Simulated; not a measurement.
# NH3Br (doublet): correlated methods under varied settings at distance N1–H4 along a hydrogen transfer = 1.233 Å

Aim: run NH3Br (doublet) at one geometry under a spread of methods and options, and see what each costs and gives.

Program: an electronic-structure code, Gaussian basis. Level of theory: the settings change from run to run. These are calculated values, not measurements.

5 further runs of the same task are left out: 2 for a mislabelled method, 2 that didn't finish, 1 set aside as unsound or not needed.

### Step 1. The geometry

The geometry derives from fragments relaxed apart (PBE0/def2-TZVP) and kept rigid, so it is no stationary point. A hydrogen atom is moved between rigid fragments. No spin-orbit coupling is included. The filled d shell of Br may be among the frozen orbitals whatever the setting's name suggests; the logs give the count.

5 atoms, charge 0, spin multiplicity 2.

Atoms are counted from 1 here; the program's logs count them from 0.

Bond lengths: N1–H2 1.012 Å, N1–H3 1.012 Å, N1–H4 1.233 Å, H4–Br5 1.618 Å. Angles: H2–N1–H3 107.1°, H2–N1–H4 107.1°, H3–N1–H4 107.1°, N1–H4–Br5 180.0°.

Coordinates:

```xyz
5
BrH3N
N    -2.3567   -0.0059   -0.0092
H    -2.6540    0.9620   -0.0092
H    -2.6540   -0.4082    0.8711
H    -1.1237   -0.0059   -0.0092
Br    0.4943   -0.0059   -0.0092
```

### Step 2. MP2 on UHF/def2-SVP

Input file in.yaml:

```yaml
crystal:
  periodic: [false, false, false]
  atoms:
    - {symbol: N, position_ang: [-2.356744, -0.005881, -0.009153]}
    - {symbol: H, position_ang: [-2.654023, 0.961952, -0.009152]}
    - {symbol: H, position_ang: [-2.654023, -0.408181, 0.871107]}
    - {symbol: H, position_ang: [-1.123744, -0.005881, -0.009153]}
    - {symbol: Br, position_ang: [0.494256, -0.005880, -0.009153]}
basis:
  gaussian: {orbitals: def2-SVP, point_charges: [{charge: 1.00, position_ang: [3.701, -0.798, 0.466]}]}
magnetization: {spin_polarized: true, initial_magnetization: 1}
correlation: {method: mp2, electrons: valence}
output: {forces: true}
```

The run is started by

```bash
$ dft run in.yaml --threads 1 --pin off --events-out ev --progress --plain --max-ram 2393MiB
```

The program printed:

```text
Functional definition: HF
  name "HF"
  cite "Fock, Z. Phys. 61, 126 (1930) doi:10.1007/BF01340294"
  parent pbe
  exchange = exact_x
  correlation = 0
606 factors; integrals over basis functions are off by at most 1.2e-3 eV
mean field evaluation 1: about -71516.2054 eV, gradient 1.2e1 eV
mean field evaluation 2: about -71516.2223 eV, gradient 1.2e1 eV
mean field evaluation 4: about -71517.2894 eV, gradient 1.7e0 eV
mean field evaluation 8: about -71517.3575 eV, gradient 4.3e-1 eV
mean field evaluation 16: about -71517.3829 eV, gradient 2.0e-6 eV
mean field evaluation 32: about -71515.1391 eV, gradient 2.8e0 eV
mean field -71517.38285867 eV, -2628.2153438330 hartree, gradient 2.1e-6 eV, S^2 0.759936; 5 other end points of the search recorded, 0 dependent functions left out
10 core orbitals not correlated: weight in the atoms' cores, before any rotation towards them, 1.000 or more for the frozen orbitals, at most 0.000 for the correlated occupied ones
reference -71517.38285867 eV, -2628.2153438330 hartree; 13, 12 occupied and 38, 39 virtual orbitals, 606 factors
second order -10.82652633 eV of doubles, -0.00000000 eV of singles
the calculation of the forces begins
Total energy: -71528.20938500 eV, -2628.6132113372 hartree
Atom 0 at    -2.356744    -0.005881    -0.009153 Å, force     0.812036     0.289232     0.446690 eV/Å
Atom 1 at    -2.654023     0.961952    -0.009152 Å, force    -0.622147     0.605081    -0.190711 eV/Å
Atom 2 at    -2.654023    -0.408181     0.871107 Å, force    -0.631487    -0.416087     0.460016 eV/Å
Atom 3 at    -1.123744    -0.005881    -0.009153 Å, force    -0.136268    -0.678499    -0.966245 eV/Å
Atom 4 at     0.494256    -0.005880    -0.009153 Å, force     1.012924     0.101007     0.314056 eV/Å
Dipole moment:    -1.479566     0.200829     0.233929 e Å
```

Run time: 2.3 s. Hardware: 1 thread of Arm Neoverse V2, shared host.

From the report: ⟨S²⟩ of the determinant 0.760 (pure doublet: 0.75).

### Step 3. HF/cc-pVDZ

in.yaml: that of step 2 with these lines changed.

```diff
@@ -9,5 +9,5 @@
 basis:
-  gaussian: {orbitals: def2-SVP, point_charges: [{charge: 1.00, position_ang: [3.701, -0.798, 0.466]}]}
-magnetization: {spin_polarized: true, initial_magnetization: 1}
-correlation: {method: mp2, electrons: valence}
-output: {forces: true}
+  gaussian: {orbitals: cc-pVDZ}
+magnetization: {spin_polarized: false, initial_magnetization: 1}
+hamiltonian: {xc: hf}
+output: {orbitals: {seedname: orbitals}}
```

Same command.

The program printed:

```text
Functional definition: HF
  name "HF"
  cite "Fock, Z. Phys. 61, 126 (1930) doi:10.1007/BF01340294"
  parent pbe
  exchange = exact_x
  correlation = 0
583 factors; integrals over basis functions are off by at most 1.3e-3 eV
mean field evaluation 1: about -71524.4533 eV, gradient 1.8e1 eV
mean field evaluation 2: about -71524.4540 eV, gradient 1.8e1 eV
mean field evaluation 4: about -71525.3278 eV, gradient 2.7e0 eV
mean field evaluation 8: about -71525.4439 eV, gradient 6.0e-1 eV
mean field evaluation 16: about -71525.4675 eV, gradient 1.1e-5 eV
mean field evaluation 32: about -71524.1539 eV, gradient 4.5e0 eV
mean field evaluation 64: about -71522.2292 eV, gradient 2.5e1 eV
mean field evaluation 96: about -71525.4202 eV, gradient 7.7e-1 eV
mean field -71525.46752531 eV, -2628.5124498521 hartree, gradient 1.1e-5 eV, S^2 0.750000; 0 other end points of the search recorded, 0 dependent functions left out
reference -71525.46752531 eV, -2628.5124498521 hartree; 23, 22 occupied and 33, 34 virtual orbitals, 583 factors
Total energy: -71525.46752531 eV, -2628.5124498521 hartree
```

Run time: 1 s. Hardware: 1 thread of Arm Neoverse V2, shared host.

### Step 4. CCSDT(Q) on UHF/STO-3G

in.yaml: that of step 3 with these lines changed.

```diff
@@ -9,5 +9,4 @@
 basis:
-  gaussian: {orbitals: cc-pVDZ}
-magnetization: {spin_polarized: false, initial_magnetization: 1}
-hamiltonian: {xc: hf}
-output: {orbitals: {seedname: orbitals}}
+  gaussian: {orbitals: STO-3G}
+magnetization: {spin_polarized: true, initial_magnetization: 1}
+correlation: {method: ccsdt_q, electrons: all}
```

Same command.

The program printed, cut to the lines that bear on the results:

```text
Functional definition: HF
  name "HF"
  cite "Fock, Z. Phys. 61, 126 (1930) doi:10.1007/BF01340294"
  parent pbe
[...]
326 factors; integrals over basis functions are off by at most 5.4e-8 eV
[...]
mean field -70750.96211394 eV, -2600.0499009628 hartree, gradient 2.1e-6 eV, S^2 0.791080; 9 other end points of the search recorded, 0 dependent functions left out
determinant -70750.96211394 eV, -2600.0499009628 hartree, with singles and doubles -70753.05338558 eV, -2600.1267537781 hartree
determinant -70749.75982703 eV, -2600.0057177337 hartree, with singles and doubles -70751.70021644 eV, -2600.0770257293 hartree
determinant -70749.74451493 eV, -2600.0051550246 hartree, with singles and doubles -70751.67811000 eV, -2600.0762133326 hartree
reference -70750.96211394 eV, -2600.0499009628 hartree; 23, 22 occupied and 3, 4 virtual orbitals, 326 factors
second order -1.46883140 eV of doubles, -0.00000000 eV of singles
cycle   1  -1.82998718 eV  change   -3.6e-1 eV  update   5.3e-2
[...]
cycle  17  -2.10807919 eV  change    2.1e-6 eV  update   1.4e-6
perturbative correction -0.00201977 eV, -0.0000742252 hartree
Total energy: -70753.07221290 eV, -2600.1274456693 hartree
```

Wall time 26 s (1 thread of Arm Neoverse V2, shared host); peak memory 1.3 GiB.

From the report: ⟨S²⟩ of the determinant 0.791 (pure doublet: 0.75); correlation -2.1101 eV; T1 0.008; largest double amplitude 0.08.

### Step 5. CCSDTQ on ROHF/STO-3G

in.yaml: that of step 4 with these lines changed.

```diff
@@ -10,3 +10,5 @@
   gaussian: {orbitals: STO-3G}
-magnetization: {spin_polarized: true, initial_magnetization: 1}
-correlation: {method: ccsdt_q, electrons: all}
+magnetization: {spin_polarized: false, initial_magnetization: 1}
+hamiltonian: {pseudopotentials: {relativity: none}}
+correlation: {method: ccsdtq, electrons: outside_noble_gas}
+scf: {lower_state_search: light}
```

Launched as before.

The program printed, cut to the lines that bear on the results:

```text
Functional definition: HF
  name "HF"
  cite "Fock, Z. Phys. 61, 126 (1930) doi:10.1007/BF01340294"
  parent pbe
[...]
326 factors; integrals over basis functions are off by at most 5.4e-8 eV
[...]
mean field -70750.66832114 eV, -2600.0391042763 hartree, gradient 2.9e-6 eV, S^2 0.750000; 9 other end points of the search recorded, 0 dependent functions left out
[...]
determinant -70750.66832114 eV, -2600.0391042763 hartree, with singles and doubles -70753.03908455 eV, -2600.1262282249 hartree
determinant -70749.75298138 eV, -2600.0054661607 hartree, with singles and doubles -70751.69486503 eV, -2600.0768290685 hartree
determinant -70749.73760650 eV, -2600.0049011444 hartree, with singles and doubles -70751.67269957 eV, -2600.0760145029 hartree
15 core orbitals not correlated: weight in the atoms' cores, before any rotation towards them, 1.000 or more for the frozen orbitals, at most 0.000 for the correlated occupied ones
reference -70750.66832114 eV, -2600.0391042763 hartree; 8, 7 occupied and 3, 4 virtual orbitals, 326 factors
second order -1.60707002 eV of doubles, -0.11617480 eV of singles
cycle   1  -2.09665226 eV  change   -3.7e-1 eV  update   6.1e-2
[...]
cycle  20  -2.39880114 eV  change   -2.4e-7 eV  update   1.6e-6
Total energy: -70753.06712227 eV, -2600.1272585921 hartree
```

Wall time 43 s (1 thread of Arm Neoverse V2, shared host); peak memory 0.63 GiB.

From the report: correlation -2.3988 eV; T1 0.036; largest double amplitude 0.09.

### Step 6. The runs in one table

Where basis and cores are those of an earlier UCCSDT(Q)/cc-pVDZ run (-71534.6870 eV), and the state is the same kind, the miss against it is given.

```
                                      level         correlated  functions  energy (eV)  from UCCSDT(Q) (meV)   time
MP2 on UHF/def2-SVP (beside a point charge)            valence         61  -71528.2094                        2.3 s
                                 HF/cc-pVDZ                            56  -71525.4675                9219.5    1 s
                     CCSDT(Q) on UHF/STO-3G                all         26  -70753.0722                         26 s
                      CCSDTQ on ROHF/STO-3G  outside noble gas         26  -70753.0671                         43 s
```

### Step 7. What came out

| quantity | value |
| --- | --- |
| runs | 4 |
| quickest | HF/cc-pVDZ, 1 s |
| slowest | CCSDTQ on ROHF/STO-3G, 43 s |

**Reading.** Total energies in different bases, with other cores or another treatment of relativity can't be set against each other. CCSDTQ on ROHF/STO-3G took 42 times as long as HF/cc-pVDZ; the jobs differ in more than the method. Hartree-Fock, CASSCF and CASCI lack dynamic correlation by design.
